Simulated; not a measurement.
# AgRu: a trial structure relaxed, part 2 of 3

Where does this trial cell of AgRu go when cell and atoms are let free?

DFT PBE, scalar-relativistic, plane waves, PAW. Earlier steps stand in the parts before.

## Step 5: Full relaxation

The end of the coarse run is made exact in the group found at a tolerance of 0.06 Å and reduced to its primitive cell.

input.yaml reads:

```yaml
crystal:
  lattice:
    - [0.0, 2.6417755113, 2.6417755113]
    - [2.6417755113, 0.0, 2.6417755113]
    - [2.6417755113, 2.6417755113, 0.0]
  atoms:
    - { symbol: Ag, position: [0.0, 0.0, 0.0], spin: 0.15 }
    - { symbol: Ru, position: [0.5, 0.5, 0.5], spin: 2.03 }
basis:
  ecutwfc: 420
kpoints:
  mp_grid: { grid: [18, 18, 18] }
hamiltonian:
  xc: pbe
scf:
  occupations: { method: gaussian, width: 0.1 }
output:
  forces: true
  stress: true
  eigenvalues: true
  populations: true
magnetization:
  spin_polarized: true
relax:
  adjacent_minimum: "off"
  f_tol: 0.01
  max_steps: 80
  cell: { stress_tol: 0.05 }
```

Command:

```sh
> dft run input.yaml --threads 1 --pin off --max-ram 2048MiB --backend cpu --events-out ev --progress --plain --runs-dir out
```

The log of the run:

```text
Warning: RAYON_NUM_THREADS=1 ignored (pool sized by the plan → 1); use --threads N
Engine: dft, aarch64-unknown-linux-gnu
Pseudopotentials: kind: paw
Pseudopotential: Ag, paw, valence charge 19, recommended cutoff 420 eV (normal), Ag.paw
Pseudopotential: Ru, paw, valence charge 16, recommended cutoff 420 eV (normal), Ru.paw
Functional definition: PBE
  parameter kappa = 0.804
  parameter beta = 0.06672455060314922
  exchange = pbe_x(kappa = kappa, mu = beta*pi^2/3)
  correlation = pbe_c(beta = beta)
Crystal: 2 atoms, lattice volume = 36.874 Å³
Basis set: ecut = 420 eV, 725 PW (Γ), exchange–correlation on 50×50×50 points (8 copies of the dense FFT grid, shifted against one another)
Bands: 23, of which v1, the nominal top of the filled ones, is band 18 counted from 1 (17 counted from 0)
Symmetry: 48 space group operations
Space group: Fm-3m (ITA 225), of the structure as read, at distance tolerance 3.3e-5 Å
Magnetic group: BNS 225.116 (UNI 1618), of the structure as read, at distance tolerance 3.3e-5 Å
k-points: 195 of 5832
Non-local potential: Ag, projectors of the file, l = 0: 3, l = 1: 2, l = 2: 2, l = 3: 1
Non-local potential: Ru, projectors of the file, l = 0: 3, l = 1: 2, l = 2: 2, l = 3: 1
PAW form: soft (Blöchl's): semilocal exchange-correlation on the pseudo side does not see the compensation charge
PAW one-centre angular grid: Ag, 590 points (default); XC on 64 Gauss nodes
PAW one-centre angular grid: Ru, 590 points (default); XC on 64 Gauss nodes
Initial density: superposition of atomic densities (chi_scale 0.1, normalization cell)
Starting moments: Σ|m| = 2.18 μB on 2 of 2 sites
Initial wavefunctions: pseudopotential atomic-orbital guess
Functional: x = pbe(κ = 0.804, μ = 0.2195149727645171), c = pbe(β = 0.06672455060314922)
SCF iter   1: F=—  HF=-13466.923515 eV  |F-HF|=—  |Δ(HF+E_count)|=         —  Δρ=5.02e-2 (↑3.74e-2 ↓5.02e-2)  dr2=2.87e0  dr2_m=6.34e-2  M=1.948 μB ∫|m|=1.962 μB  β_m=0.30  ethr=3.10e-3  ⟨swp⟩=4.7  Hψ=33866  notcnv=0
Mixer restart at iter 1: flushing history
preconditioner: auto → Kerker (q_TF=auto, 2.705 Å⁻¹)  [metal: Δε(μ)=0.001 eV  Ē_g=8.674 eV  σ=0.100 eV  W_gap=0.01  n_scr=14 (ndim 8)  ℏωp=26.7 eV  f_vac=0.000  D(μ)=2.31/eV (n_scr^D=26)]
spin=Collinear: Kerker preconditioning applied to the charge; magnetization (m = ρ↑ − ρ↓) channel mixes plain (no charge-response kernel on spin).
SCF iter   2: F=—  HF=-13466.355386 eV  |F-HF|=—  |Δ(HF+E_count)|=   5.68e-1  Δρ=2.86e-2 (↑2.06e-2 ↓2.86e-2)  dr2=8.93e-1  dr2_m=3.22e-2  M=1.914 μB ∫|m|=1.947 μB  β_m=0.47  ethr=3.10e-3  ⟨swp⟩=2.5  Hψ=16035  notcnv=0  defer=246
SCF iter   3: F=—  HF=-13466.118021 eV  |F-HF|=—  |Δ(HF+E_count)|=   2.37e-1  Δρ=9.19e-3 (↑6.77e-3 ↓9.19e-3)  dr2=5.46e-2  dr2_m=6.76e-3  M=1.874 μB ∫|m|=1.957 μB  β_m=0.64  ethr=2.55e-3  ⟨swp⟩=2.1  Hψ=14005  notcnv=0  defer=250
SCF iter   4: F=—  HF=-13466.116675 eV  |F-HF|=—  |Δ(HF+E_count)|=         —  Δρ=3.43e-3 (↑3.15e-3 ↓3.43e-3)  dr2=4.79e-3  dr2_m=1.93e-3  M=1.898 μB ∫|m|=2.018 μB  β_m=0.64  ethr=1.56e-4  ⟨swp⟩=2.3  Hψ=16053  notcnv=0  defer=226
Mixer restart at iter 4: flushing history
SCF iter   5: F=—  HF=-13466.118500 eV  |F-HF|=—  |Δ(HF+E_count)|=   1.83e-3  Δρ=2.27e-3 (↑1.76e-3 ↓2.27e-3)  dr2=1.75e-3  dr2_m=7.69e-4  M=1.908 μB ∫|m|=2.037 μB  β_m=0.82  ethr=1.37e-5  ⟨swp⟩=1.1  Hψ=9354  notcnv=0  defer=232
SCF iter   6: F=—  HF=-13466.119714 eV  |F-HF|=—  |Δ(HF+E_count)|=   1.21e-3  Δρ=3.40e-4 (↑3.28e-4 ↓3.40e-4)  dr2=6.78e-5  dr2_m=1.10e-5  M=1.923 μB ∫|m|=2.062 μB  β_m=0.88  ethr=5.00e-6  ⟨swp⟩=3.0  Hψ=15930  notcnv=0  defer=236
SCF iter   7: F=—  HF=-13466.119734 eV  |F-HF|=—  |Δ(HF+E_count)|=   2.04e-5  Δρ=8.56e-5 (↑8.56e-5 ↓8.35e-5)  dr2=9.06e-6  dr2_m=8.72e-8  M=1.925 μB ∫|m|=2.065 μB  β_m=0.93  ethr=1.94e-7  ⟨swp⟩=2.8  Hψ=16743  notcnv=0  defer=236
SCF iter   8: F=—  HF=-13466.119742 eV  |F-HF|=—  |Δ(HF+E_count)|=   7.97e-6  Δρ=8.00e-5 (↑5.35e-5 ↓8.00e-5)  dr2=5.44e-6  dr2_m=2.63e-7  M=1.925 μB ∫|m|=2.065 μB  β_m=0.91  ethr=2.59e-8  ⟨swp⟩=2.0  Hψ=12641  notcnv=0  defer=236
SCF iter   9: F=—  HF=-13466.119743 eV  |F-HF|=—  |Δ(HF+E_count)|=   5.18e-7  Δρ=2.67e-5 (↑1.64e-5 ↓2.67e-5)  dr2=7.71e-7  dr2_m=2.82e-8  M=1.925 μB ∫|m|=2.064 μB  β_m=0.95  ethr=1.55e-8  ⟨swp⟩=2.2  Hψ=12242  notcnv=0  defer=236
SCF iter  10: F=—  HF=-13466.119743 eV  |F-HF|=—  |Δ(HF+E_count)|=   6.22e-8  Δρ=4.96e-6 (↑4.96e-6 ↓4.59e-6)  dr2=3.06e-8  dr2_m=9.49e-10  M=1.925 μB ∫|m|=2.064 μB  β_m=0.98  ethr=2.20e-9  ⟨swp⟩=2.0  Hψ=12424  notcnv=0  defer=236
SCF iter  11: F=-13466.119743 eV  HF=-13466.119743 eV  |F-HF|=7.12e-9  |Δ(HF+E_count)|=   1.52e-8  Δρ=2.75e-6 (↑1.58e-6 ↓2.75e-6)  dr2=9.07e-9  dr2_m=1.59e-10  M=1.925 μB ∫|m|=2.064 μB  ethr=8.73e-11  ⟨swp⟩=3.9  Hψ=29948  notcnv=0
SCF 1 converged in 11 iterations: F = -13466.119743 eV  dr2 = 9.07e-9
relax step   1: F+E_penalty+E_count = -13466.11974292 eV  Δ(F+E_penalty+E_count) = +0.000e0 eV  max|allowed force component| = 5.456e-29 eV/Å  Δτ_max = 0.0000 Å  P = +3.223 GPa  Ω = 36.874 Å³  (11 SCF iters, dr2 threshold 1.00e-7 eV, accepted)
Crystal: 2 atoms, lattice volume = 38.460 Å³
Basis set: ecut = 420 eV, 749 PW (Γ), exchange–correlation on 50×50×50 points (8 copies of the dense FFT grid, shifted against one another)
Initial density: handed on by an earlier stage of this run
Starting moments: Σ|m| = 2.18 μB on 2 of 2 sites; this step starts from the density that it was given
Initial wavefunctions: those handed on with the density
iter 1 solved again at ethr=2.29e-5 eV; its pass at ethr=3.10e-3 eV (dr2=8.00e-3 eV) is discarded
SCF iter   1: F=—  HF=-13466.130852 eV  |F-HF|=—  |Δ(HF+E_count)|=         —  Δρ=5.29e-3 (↑5.29e-3 ↓3.44e-3)  dr2=8.11e-3  dr2_m=5.14e-3  M=2.015 μB ∫|m|=2.169 μB  β_m=0.65  ethr=2.29e-5  ⟨swp⟩=2.0  Hψ=46667  notcnv=0
preconditioner: auto → none  [metal: Δε(μ)=0.005 eV  Ē_g=8.830 eV  σ=0.100 eV  W_gap=0.03  n_scr=0 (ndim 8)  ℏωp=26.1 eV  f_vac=0.000  D(μ)=2.58/eV (n_scr^D=26)]
SCF iter   2: F=—  HF=-13466.128798 eV  |F-HF|=—  |Δ(HF+E_count)|=   2.05e-3  Δρ=2.71e-3 (↑1.69e-3 ↓2.71e-3)  dr2=3.20e-3  dr2_m=7.55e-4  M=2.023 μB ∫|m|=2.176 μB  β_m=0.43  ethr=2.29e-5  ⟨swp⟩=2.0  Hψ=15323  notcnv=0
SCF iter   3: F=—  HF=-13466.127909 eV  |F-HF|=—  |Δ(HF+E_count)|=   8.90e-4  Δρ=1.58e-3 (↑1.45e-3 ↓1.58e-3)  dr2=1.63e-4  dr2_m=7.38e-4  M=2.029 μB ∫|m|=2.183 μB  β_m=0.62  ethr=9.15e-6  ⟨swp⟩=2.6  Hψ=14732  notcnv=0
SCF iter   4: F=—  HF=-13466.128623 eV  |F-HF|=—  |Δ(HF+E_count)|=   7.14e-4  Δρ=6.86e-4 (↑6.86e-4 ↓4.87e-4)  dr2=1.32e-4  dr2_m=8.72e-5  M=2.041 μB ∫|m|=2.196 μB  β_m=0.55  ethr=4.67e-7  ⟨swp⟩=2.1  Hψ=15429  notcnv=0
SCF iter   5: F=—  HF=-13466.128652 eV  |F-HF|=—  |Δ(HF+E_count)|=   2.89e-5  Δρ=2.33e-4 (↑1.06e-4 ↓2.33e-4)  dr2=2.24e-5  dr2_m=7.53e-6  M=2.045 μB ∫|m|=2.200 μB  β_m=0.66  ethr=3.76e-7  ⟨swp⟩=2.2  Hψ=13789  notcnv=0
SCF iter   6: F=—  HF=-13466.128735 eV  |F-HF|=—  |Δ(HF+E_count)|=   8.27e-5  Δρ=8.98e-5 (↑3.14e-5 ↓8.98e-5)  dr2=2.31e-6  dr2_m=1.11e-6  M=2.049 μB ∫|m|=2.204 μB  β_m=0.83  ethr=6.39e-8  ⟨swp⟩=2.0  Hψ=14244  notcnv=0
SCF iter   7: F=—  HF=-13466.128747 eV  |F-HF|=—  |Δ(HF+E_count)|=   1.21e-5  Δρ=2.08e-5 (↑7.70e-6 ↓2.08e-5)  dr2=1.11e-7  dr2_m=5.93e-8  M=2.051 μB ∫|m|=2.207 μB  β_m=0.91  ethr=6.60e-9  ⟨swp⟩=2.1  Hψ=15294  notcnv=0
SCF iter   8: F=-13466.128747 eV  HF=-13466.128747 eV  |F-HF|=1.11e-7  |Δ(HF+E_count)|=   3.27e-7  Δρ=9.38e-6 (↑4.52e-6 ↓9.38e-6)  dr2=1.23e-7  dr2_m=2.61e-9  M=2.051 μB ∫|m|=2.207 μB  ethr=3.17e-10  ⟨swp⟩=2.1  Hψ=31979  notcnv=0
the search or the solves at the SCF's close seem to have found levels that the self-consistency loop had missed (the run counts 1). By its estimate they hold under 1e-12 electrons; where the run keeps them, the occupations were computed again with them
SCF 2 converged in 8 iterations: F = -13466.128747 eV  dr2 = 1.23e-7
relax step   2: F+E_penalty+E_count = -13466.12874695 eV  Δ(F+E_penalty+E_count) = -9.004e-3 eV  max|allowed force component| = 1.814e-29 eV/Å  Δτ_max = 0.0000 Å  P = -1.089 GPa  Ω = 38.460 Å³  energy of the carried Pulay correction = -5.917e-4 eV  (8 SCF iters, dr2 threshold 2.00e-7 eV, accepted)
Crystal: 2 atoms, lattice volume = 38.047 Å³
iter 1 solved again at ethr=1.31e-6 eV; its pass at ethr=3.10e-3 eV (dr2=4.60e-4 eV) is discarded
SCF iter   1: F=—  HF=-13466.130582 eV  |F-HF|=—  |Δ(HF+E_count)|=         —  Δρ=1.39e-3 (↑1.39e-3 ↓9.01e-4)  dr2=5.14e-4  dr2_m=3.56e-4  M=2.027 μB ∫|m|=2.178 μB  β_m=0.65  ethr=1.31e-6  ⟨swp⟩=2.0  Hψ=44120  notcnv=0
preconditioner: auto → none  [metal: Δε(μ)=0.006 eV  Ē_g=8.896 eV  σ=0.100 eV  W_gap=0.03  n_scr=0 (ndim 8)  ℏωp=26.2 eV  f_vac=0.000  D(μ)=2.51/eV (n_scr^D=26)]
SCF iter   2: F=—  HF=-13466.130439 eV  |F-HF|=—  |Δ(HF+E_count)|=   1.44e-4  Δρ=6.89e-4 (↑4.24e-4 ↓6.89e-4)  dr2=2.00e-4  dr2_m=4.83e-5  M=2.025 μB ∫|m|=2.177 μB  β_m=0.44  ethr=1.31e-6  ⟨swp⟩=2.0  Hψ=15068  notcnv=0
SCF iter   3: F=—  HF=-13466.130379 eV  |F-HF|=—  |Δ(HF+E_count)|=   5.99e-5  Δρ=3.92e-4 (↑3.63e-4 ↓3.92e-4)  dr2=1.04e-5  dr2_m=4.53e-5  M=2.024 μB ∫|m|=2.175 μB  β_m=0.60  ethr=5.73e-7  ⟨swp⟩=2.6  Hψ=14766  notcnv=0
SCF iter   4: F=—  HF=-13466.130417 eV  |F-HF|=—  |Δ(HF+E_count)|=   3.83e-5  Δρ=1.76e-4 (↑1.76e-4 ↓1.24e-4)  dr2=6.93e-6  dr2_m=6.02e-6  M=2.021 μB ∫|m|=2.173 μB  β_m=0.53  ethr=2.96e-8  ⟨swp⟩=2.0  Hψ=15355  notcnv=0
SCF iter   5: F=—  HF=-13466.130419 eV  |F-HF|=—  |Δ(HF+E_count)|=   1.98e-6  Δρ=5.73e-5 (↑2.91e-5 ↓5.73e-5)  dr2=1.13e-6  dr2_m=5.09e-7  M=2.020 μB ∫|m|=2.172 μB  β_m=0.67  ethr=1.98e-8  ⟨swp⟩=2.4  Hψ=14277  notcnv=0
SCF iter   6: F=—  HF=-13466.130425 eV  |F-HF|=—  |Δ(HF+E_count)|=   5.54e-6  Δρ=2.16e-5 (↑7.32e-6 ↓2.16e-5)  dr2=1.25e-7  dr2_m=6.39e-8  M=2.019 μB ∫|m|=2.171 μB  β_m=0.84  ethr=3.21e-9  ⟨swp⟩=2.0  Hψ=14694  notcnv=0
SCF iter   7: F=-13466.130425 eV  HF=-13466.130425 eV  |F-HF|=6.78e-8  |Δ(HF+E_count)|=   7.25e-7  Δρ=9.76e-6 (↑4.12e-6 ↓9.76e-6)  dr2=8.67e-8  dr2_m=6.54e-9  M=2.019 μB ∫|m|=2.170 μB  ethr=3.58e-10  ⟨swp⟩=2.3  Hψ=32742  notcnv=0
SCF 3 converged in 7 iterations: F = -13466.130425 eV  dr2 = 8.67e-8
relax step   3: F+E_penalty+E_count = -13466.13042535 eV  Δ(F+E_penalty+E_count) = -1.678e-3 eV  max|allowed force component| = 1.362e-28 eV/Å  Δτ_max = 0.0000 Å  P = -0.080 GPa  Ω = 38.047 Å³  energy of the carried Pulay correction = -4.399e-4 eV  (7 SCF iters, dr2 threshold 2.00e-7 eV, accepted)
[... 11 lines left out ...]
relax step   4: F+E_penalty+E_count = -13466.13044454 eV  Δ(F+E_penalty+E_count) = -1.919e-5 eV  max|allowed force component| = 2.419e-29 eV/Å  Δτ_max = 0.0000 Å  P = -0.001 GPa  Ω = 38.016 Å³  energy of the carried Pulay correction = -4.285e-4 eV  (7 SCF iters, dr2 threshold 1.58e-8 eV, accepted)
Basis set: ecut = 420 eV, 725 PW (Γ), exchange–correlation on 54×54×54 points (8 copies of the dense FFT grid, shifted against one another)
Initial wavefunctions: pseudopotential atomic-orbital guess (no wavefunctions were taken with the density)
iter 1 solved again at ethr=6.55e-9 eV; its pass at ethr=3.10e-3 eV (dr2=2.29e-6 eV) is discarded
SCF iter   1: F=—  HF=-13466.130823 eV  |F-HF|=—  |Δ(HF+E_count)|=         —  Δρ=5.75e-5 (↑5.75e-5 ↓5.40e-5)  dr2=1.39e-6  dr2_m=7.61e-8  M=2.016 μB ∫|m|=2.167 μB  β_m=0.65  ethr=6.55e-9  ⟨swp⟩=4.0  Hψ=63658  notcnv=0
preconditioner: auto → none  [metal: Δε(μ)=0.005 eV  Ē_g=8.902 eV  σ=0.100 eV  W_gap=0.03  n_scr=0 (ndim 8)  ℏωp=26.3 eV  f_vac=0.000  D(μ)=2.51/eV (n_scr^D=26)]
SCF iter   2: F=—  HF=-13466.130830 eV  |F-HF|=—  |Δ(HF+E_count)|=   6.97e-6  Δρ=3.66e-5 (↑3.61e-5 ↓3.66e-5)  dr2=1.64e-6  dr2_m=1.08e-8  M=2.016 μB ∫|m|=2.167 μB  β_m=0.33  ethr=3.97e-9  ⟨swp⟩=2.0  Hψ=15772  notcnv=0
SCF iter   3: F=—  HF=-13466.130829 eV  |F-HF|=—  |Δ(HF+E_count)|=   8.70e-7  Δρ=2.25e-5 (↑2.25e-5 ↓1.87e-5)  dr2=8.40e-8  dr2_m=1.38e-8  M=2.016 μB ∫|m|=2.167 μB  β_m=0.66  ethr=3.97e-9  ⟨swp⟩=2.3  Hψ=13641  notcnv=0
SCF iter   4: F=—  HF=-13466.130832 eV  |F-HF|=—  |Δ(HF+E_count)|=   2.16e-6  Δρ=5.49e-6 (↑3.61e-6 ↓5.49e-6)  dr2=4.04e-8  dr2_m=8.17e-10  M=2.016 μB ∫|m|=2.167 μB  β_m=0.57  ethr=2.40e-10  ⟨swp⟩=2.0  Hψ=12678  notcnv=0
SCF iter   5: F=—  HF=-13466.130832 eV  |F-HF|=—  |Δ(HF+E_count)|=   3.26e-8  Δρ=2.42e-6 (↑1.48e-6 ↓2.42e-6)  dr2=4.10e-9  dr2_m=6.34e-10  M=2.016 μB ∫|m|=2.167 μB  β_m=0.78  ethr=1.16e-10  ⟨swp⟩=2.0  Hψ=12378  notcnv=0
SCF iter   6: F=—  HF=-13466.130832 eV  |F-HF|=—  |Δ(HF+E_count)|=   2.25e-8  Δρ=3.41e-7 (↑2.71e-7 ↓3.41e-7)  dr2=3.67e-11  dr2_m=2.26e-11  M=2.016 μB ∫|m|=2.167 μB  β_m=0.85  ethr=1.17e-11  ⟨swp⟩=2.0  Hψ=15238  notcnv=0
SCF iter   7: F=—  HF=-13466.130832 eV  |F-HF|=—  |Δ(HF+E_count)|=   2.19e-9  Δρ=1.24e-7 (↑1.24e-7 ↓1.04e-7)  dr2=2.08e-11  dr2_m=1.22e-12  M=2.016 μB ∫|m|=2.167 μB  β_m=0.92  ethr=1.00e-12  ⟨swp⟩=2.0  Hψ=13096  notcnv=0
SCF iter   8: F=—  HF=-13466.130832 eV  |F-HF|=—  |Δ(HF+E_count)|=  3.27e-11  Δρ=7.79e-8 (↑2.89e-8 ↓7.79e-8)  dr2=5.00e-12  dr2_m=4.03e-13  M=2.016 μB ∫|m|=2.167 μB  β_m=0.96  ethr=1.00e-12  ⟨swp⟩=1.0  Hψ=8970  notcnv=0
SCF iter   9: F=-13466.130832 eV  HF=-13466.130832 eV  |F-HF|=1.82e-12  |Δ(HF+E_count)|=  1.09e-11  Δρ=5.44e-8 (↑2.29e-8 ↓5.44e-8)  dr2=2.75e-12  dr2_m=1.33e-13  M=2.016 μB ∫|m|=2.167 μB  ethr=1.00e-12  ⟨swp⟩=4.0  Hψ=35157  notcnv=0
SCF 5 converged in 9 iterations: F = -13466.130832 eV  dr2 = 2.75e-12
relax step   5: F+E_penalty+E_count = -13466.13083163 eV  Δ(F+E_penalty+E_count) = -3.871e-4 eV  max|allowed force component| = 1.269e-29 eV/Å  Δτ_max = 0.0000 Å  P = -0.014 GPa  Ω = 38.016 Å³  stress off target by 1.37e-2 GPa  SCF on the basis re-selected at this cell (its energy is not comparable with the rows above)  (9 SCF iters)
basis re-selected at this cell: Δ(F+E_penalty+E_count) = -3.871e-4 eV, ΔP = -0.013 GPa vs the last step (what re-selecting the basis moved, of the pressure what is left beyond the Pulay correction that the steps carried, after the strain that the cell walked since its last selection, with what the two solves' SCF thresholds leave and, on support functions, any second-order correction that the steps lacked; it is no measure of the basis error at this ecutwfc). The dense FFT grid was sized anew with the basis: this SCF ran on 27×27×27 points, the steps before it on 25×25×25, so part of this shift can come from that change (see relax.cell in the input reference). This SCF's stress stands 1.37e-2 GPa from its target on what of the cell is left free (relax.cell.stress_tol is 5.00e-2 GPa) and its largest allowed force component is 1.27e-29 eV/Å (relax.f_tol is 1.00e-2 eV/Å): within both
SCF converged after 9 iterations
Magnetization: 2.0164 μB (18.5082 up, 16.4918 down)
Absolute magnetization: 2.1673 μB (∫|ρ↑−ρ↓|, with the PAW one-centre terms)
Spin contamination: 0.0513 ħ² per cell (⟨S²⟩ above its minimum at these occupations)
Per-site moments (μB) at R_I (Å): [(0.10297818007074191, 1.1008689863171628), (1.809009760963773, 1.1008689863171628)]
Free energy (F): -13466.130832 eV
Harris-Foulkes:  -13466.130832 eV  (|F-HF|=1.82e-12)
Internal energy: -13466.118265 eV  (E = F + TS)
E sigma→0 (E₀):  -13466.124548 eV
Entropy (-TS):   -0.012567 eV (-6.284 meV/atom)
Fermi energy:    15.065576 eV
--- Per-component energies (eV) ---
  E_band       = -447.558764
  E_kinetic    = 1039.325333
  E_local      = -4163.317862  (includes V_loc(G=0)·N_el)
  E_nonlocal   = 426.349094
  E_hartree    = 1677.279203
  E_xc         = -372.836912
  E_vxc        = -470.538321  (∫ρ·V_xc dr)
  E_paw        = -7363.340182  (= ΣΔE_a)
  E_vpaw       = -633.935449  (= ΣTr[D̂ρ^β])
  E_aug_tail   = 0.000129  (compensation charges beyond the density's cutoff)
  E_ewald      = -4709.577067
  E_smearing   = -0.012567  (= −TS)
  E_closure    = -0.000000  (closes the sum)
  Σ components = -13466.130832   (vs F -13466.130832, Δ=0.00e0)
--- Forces (eV/Å), atoms counted from 1 ---
  atom   1  Ag    -0.00000000     0.00000000     0.00000000
  atom   2  Ru     0.00000000    -0.00000000     0.00000000
  max |Σ_I F_I| component: 2.56e-29 eV/Å
--- Stress (GPa, compression-positive) ---
       -0.013731      -0.000000      -0.000000
       -0.000000      -0.013731      -0.000000
       -0.000000      -0.000000      -0.013731
  P = ⅓ Tr σ = -0.0137 GPa (-0.137 kbar)
--- Band table (eV; the first three rows and the last of 390) ---
  k-point 0 ↑: bands = ["-76.8922", "-57.8125", "-40.3525", "-40.3525", "-40.3525", "-27.8511", "-27.8511", "-27.8511", "8.6129", "9.4834", "9.4834", "9.9839", "9.9839", "9.9839", "14.1836", "14.1836", "14.1836", "15.5189", "15.5189", "24.7959", "24.7959", "24.7959", "25.0984"]
  k-point 1 ↑: bands = ["-76.8922", "-57.8125", "-40.3526", "-40.3525", "-40.3525", "-27.8518", "-27.8513", "-27.8513", "8.6715", "9.5068", "9.5068", "9.9892", "10.0063", "10.0063", "14.1541", "14.1672", "14.1672", "15.4510", "15.4510", "24.4111", "24.8569", "24.8569", "25.1567"]
  k-point 2 ↑: bands = ["-76.8922", "-57.8124", "-40.3529", "-40.3526", "-40.3526", "-27.8541", "-27.8520", "-27.8520", "8.8453", "9.5760", "9.5760", "10.0063", "10.0723", "10.0723", "14.0695", "14.1172", "14.1172", "15.2588", "15.2588", "23.4339", "25.0268", "25.0268", "25.3491"]
  k-point 194 ↓: bands = ["-76.7776", "-56.4518", "-40.2441", "-40.2435", "-40.2409", "-26.4216", "-26.4196", "-26.4195", "10.0538", "10.2727", "10.5085", "10.5666", "11.3141", "12.4268", "14.2670", "14.6037", "14.7523", "15.6102", "17.5776", "18.1954", "19.4000", "19.9667", "29.0266"]
--- Relaxed structure (4 steps of the walk, 4 accepted, 1 SCFs on fresh bases) ---
  F+E_penalty+E_count = -13466.13083163 eV   max|allowed force component| = 1.269e-29 eV/Å   (the final SCF, on the basis selected at the relaxed cell)
  cell:  # Å, volume = 38.0159 Å³
    - [2.1459631790378336e-35, 2.668773300162819, 2.668773300162819]
    - [2.668773300162819, 1.7117265448253765e-34, 2.668773300162819]
    - [2.668773300162819, 2.668773300162819, 4.9994691200693125e-34]
  atoms:
    - { symbol: Ag, position: [1.8985120208203847e-37, -7.594048082128104e-37, -4.936131253199891e-36] }
    - { symbol: Ru, position: [0.5, 0.5, 0.5] }
--- Löwdin populations: 2 sites ---
  site symbol       q [e]    m [muB]
     0     Ag     18.6523     0.0900
     1     Ru     16.1269     1.9844
  spilling = 0.006308 (of n_electrons = 35.000000)
```

It took 92 s on 1 thread of Arm Neoverse V2, shared host; peak memory 0.54 GiB.

Step by step:

| step | E - E(step 1) (eV/cell) | largest force component (eV/Å) | pressure (GPa) | volume (Å³) |
| --- | --- | --- | --- | --- |
| 1 | 0.0000 | 0.0000 | 3.22 | 36.87 |
| 2 | -0.0090 | 0.0000 | -1.09 | 38.46 |
| 3 | -0.0107 | 0.0000 | -0.08 | 38.05 |
| 4 | -0.0107 | 0.0000 | 0.00 | 38.02 |
| 5 | -0.0111 | 0.0000 | -0.01 | 38.02 |

Step 1 is the start. Step 5 repeats the geometry before it on a plane-wave basis chosen anew for that cell, so its energy need not be comparable with the rows above.

Lengths and angles in the start's conventional setting:

|  | before | after | change |
| --- | --- | --- | --- |
| a (Å) | 5.284 | 5.338 | +1.0 % |
| b (Å) | 5.284 | 5.338 | +1.0 % |
| c (Å) | 5.284 | 5.338 | +1.0 % |
| volume (Å³/atom) | 18.44 | 19.01 | +3.1 % |
| shortest distance (Å) | 2.642 | 2.669 | +1.0 % |
| space group (0.01 Å) | Fm-3m | Fm-3m | same |

The run keeps the 48 symmetry operations of the start, so it could not have lowered the symmetry.

By site:

```
atom  moment in the atom's sphere (μB)  Löwdin electrons
 Ag1                              0.10             18.65
 Ru2                              1.81             16.13
```

The Löwdin counts miss 0.22 of the 35 electrons, which the atomic orbitals do not span, so they are no charges.

[end of part 2 of 3]
